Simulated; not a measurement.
# MnAlGe: properties at the relaxed cell

This session takes MnAlGe and sets out to compare with the cell as listed.

Method: DFT PBEsol, scalar-relativistic, plane waves, PAW.

### Step 1. The starting structure

The structure is tetragonal, space group P4/nmm (No. 129). Conventional cell: a = 3.848 Å, b = 3.848 Å, c = 5.826 Å, α = 90.00°, β = 90.00°, γ = 90.00°. Around Mn (site symmetry -4m2) lie 4 Ge at 2.50 Å and 4 Al at 2.58 Å and 4 Mn at 2.72 Å. Al (site symmetry 4mm) is surrounded by 5 Ge at 2.52 to 2.72 Å and 4 Mn at 2.58 Å. Ge (site symmetry 4mm) has 4 Mn at 2.50 Å and 5 Al at 2.52 to 2.72 Å as nearest neighbours.

Structure file:

```
Mn Al Ge
1.0
     3.84825    0.00000    0.00000
     0.00000    3.84825    0.00000
     0.00000    0.00000    5.82616
Mn Al Ge
2 2 2
Direct
  0.00000 0.00000 0.00000
  0.50000 0.50000 0.00000
  0.50000 0.00000 0.70623
  0.00000 0.50000 0.29377
  0.50000 0.00000 0.27374
  0.00000 0.50000 0.72626
```

This cell was relaxed beforehand with the same method: volume 14.38 Å³/atom, gap on the mesh none (metal), site moments up to 1.7 μB.

### Step 2. The cell as listed, for comparison

input.yaml

```yaml
crystal:
  lattice:
    - [3.914, 0.0, 0.0]
    - [0.0, 3.914, 0.0]
    - [0.0, 0.0, 5.933]
  atoms:
    - { symbol: Mn, position: [0.0, 0.0, 0.0], spin: 1.92 }
    - { symbol: Mn, position: [0.5, 0.5, 0.0], spin: 1.92 }
    - { symbol: Al, position: [0.5, 0.0, 0.727] }
    - { symbol: Al, position: [0.0, 0.5, 0.273] }
    - { symbol: Ge, position: [0.5, 0.0, 0.28] }
    - { symbol: Ge, position: [0.0, 0.5, 0.72] }
basis:
  ecutwfc: 420
kpoints:
  mp_grid: { grid: [10, 10, 6] }
hamiltonian:
  xc: pbesol
scf:
  occupations: { method: gaussian, width: 0.1 }
output:
  forces: true
  stress: true
  eigenvalues: true
  populations: true
magnetization:
  spin_polarized: true
```

Launch:

```console
dft run input.yaml --threads 1 --pin off --max-ram 2560MiB --backend cpu --events-out ev --progress --plain --runs-dir out
```

Output:

```text
[... 46 lines left out ...]
SCF 1 converged in 13 iterations: F = -17294.778207 eV  dr2 = 3.10e-9
SCF converged after 13 iterations
Magnetization: 3.4722 μB (33.7361 up, 30.2639 down)
Absolute magnetization: 3.9393 μB (∫|ρ↑−ρ↓|, with the PAW one-centre terms)
Spin contamination: 0.1138 ħ² per cell (⟨S²⟩ above its minimum at these occupations)
Per-site moments (μB) at R_I (Å): [(1.7544490698305046, 1.0478885392523871), (1.7544490698305042, 1.0478885392523871), (-0.021600680341745383, 1.0478885392523871), (-0.021600680341745927, 1.0478885392523871), (-0.04627280668806791, 1.0588937941495833), (-0.046272806688067734, 1.0588937941495833)]
Free energy (F): -17294.778207 eV
Harris-Foulkes:  -17294.778207 eV  (|F-HF|=2.61e-9)
Internal energy: -17294.759704 eV  (E = F + TS)
E sigma→0 (E₀):  -17294.768955 eV
Entropy (-TS):   -0.018503 eV (-3.084 meV/atom)
Fermi energy:    12.187165 eV
--- Per-component energies (eV) ---
  E_band       = -706.251070
  E_kinetic    = 888.748578
  E_local      = -10166.932878  (includes V_loc(G=0)·N_el)
  E_nonlocal   = 1346.511739
  E_hartree    = 4470.794973
  E_xc         = -458.395270
  E_vxc        = -483.235435  (∫ρ·V_xc dr)
  E_paw        = -7410.256403  (= ΣΔE_a)
  E_vpaw       = -1232.928453  (= ΣTr[D̂ρ^β])
  E_aug_tail   = 0.000427  (compensation charges beyond the density's cutoff)
  E_ewald      = -5967.444322
  E_core_change = 2.213451  (= ΣΔE_core)
  E_smearing   = -0.018503  (= −TS)
  E_closure    = -0.000000  (closes the sum)
  Σ components = -17294.778207   (vs F -17294.778207, Δ=0.00e0)
--- Forces (eV/Å), atoms counted from 1 ---
  atom   1  Mn     0.00000000     0.00000000     0.00000000
  atom   2  Mn     0.00000000     0.00000000     0.00000000
  atom   3  Al     0.00000000     0.00000000    -0.77690306
  atom   4  Al     0.00000000     0.00000000     0.77690306
  atom   5  Ge     0.00000000     0.00000000    -0.01400216
  atom   6  Ge     0.00000000     0.00000000     0.01400216
  max |Σ_I F_I| component: 0.00e0 eV/Å
--- Stress (GPa, compression-positive) ---
       -4.816454       0.000000       0.000000
        0.000000      -4.816454       0.000000
        0.000000       0.000000      -6.970229
  P = ⅓ Tr σ = -5.5344 GPa (-55.344 kbar)
--- Band table (eV; the first three rows and the last of 168) ---
  k-point 0 ↑: bands = ["-67.5805", "-67.5538", "-36.5682", "-36.5682", "-36.4445", "-36.4445", "-36.3982", "-36.3681", "-12.2934", "-12.2890", "-12.2881", "-12.2849", "-12.2470", "-12.2470", "-12.2409", "-12.2409", "-12.2352", "-12.2297", "0.1824", "2.9491", "5.7868", "6.8900", "8.4238", "8.4238", "9.3099", "9.6492", "9.6492", "10.4342", "10.5162", "10.7982", "10.8358", "10.8358", "11.3884", "12.6051", "12.8927", "14.9232", "14.9232", "15.4765", "16.1279", "16.1350", "16.3331"]
  k-point 1 ↑: bands = ["-67.5805", "-67.5538", "-36.5682", "-36.5682", "-36.4445", "-36.4445", "-36.3982", "-36.3681", "-12.2930", "-12.2888", "-12.2884", "-12.2851", "-12.2470", "-12.2470", "-12.2409", "-12.2409", "-12.2350", "-12.2298", "0.2934", "2.5685", "6.1357", "7.0527", "8.3328", "8.3328", "9.3105", "9.8501", "9.8501", "10.3706", "10.5112", "10.5507", "10.8371", "10.8371", "11.3883", "12.6051", "13.3537", "14.2168", "14.2168", "15.1409", "15.6576", "16.3564", "16.8927"]
  k-point 2 ↑: bands = ["-67.5805", "-67.5538", "-36.5682", "-36.5682", "-36.4445", "-36.4445", "-36.3982", "-36.3681", "-12.2921", "-12.2894", "-12.2883", "-12.2856", "-12.2471", "-12.2471", "-12.2408", "-12.2408", "-12.2347", "-12.2300", "0.6214", "1.8446", "6.5348", "7.6248", "8.1942", "8.1942", "9.3116", "10.0383", "10.2535", "10.2535", "10.2759", "10.6239", "10.8503", "10.8503", "11.3881", "12.6051", "13.3279", "13.3279", "14.1120", "14.6105", "14.6995", "16.5723", "16.6454"]
  k-point 83 ↓: bands = ["-65.6675", "-65.6675", "-34.7177", "-34.7177", "-34.5512", "-34.5512", "-34.5487", "-34.5487", "-12.3078", "-12.3078", "-12.2871", "-12.2871", "-12.2571", "-12.2571", "-12.2523", "-12.2523", "-12.2377", "-12.2377", "3.5117", "3.5117", "6.8922", "6.8922", "6.9284", "6.9284", "7.4279", "7.4279", "10.2622", "10.2622", "10.9281", "10.9281", "12.4055", "12.4055", "12.9532", "12.9532", "14.1448", "14.1448", "14.9102", "14.9102", "16.9539", "16.9539", "17.3903"]
--- Löwdin populations: 6 sites ---
  site symbol       q [e]    m [muB]
     0     Mn     14.5695     1.8682
     1     Mn     14.5695     1.8682
     2     Al      2.9751    -0.0529
     3     Al      2.9751    -0.0529
     4     Ge     14.2630    -0.0848
     5     Ge     14.2630    -0.0848
  spilling = 0.006012 (of n_electrons = 64.000000)
```

Run time: 1.9 min. Hardware: 1 thread of Arm Neoverse N1, shared host; peak memory 0.68 GiB.

Per atom:

```csv
atom,moment in the atom's sphere (μB),Löwdin electrons
Mn1,1.75,14.57
Mn2,1.75,14.57
Al3,-0.02,2.98
Al4,-0.02,2.98
Ge5,-0.05,14.26
Ge6,-0.05,14.26
```

The Löwdin counts miss 0.38 of the 64 electrons, which the atomic orbitals do not span, so they are no charges.

[end of part 1 of 2]
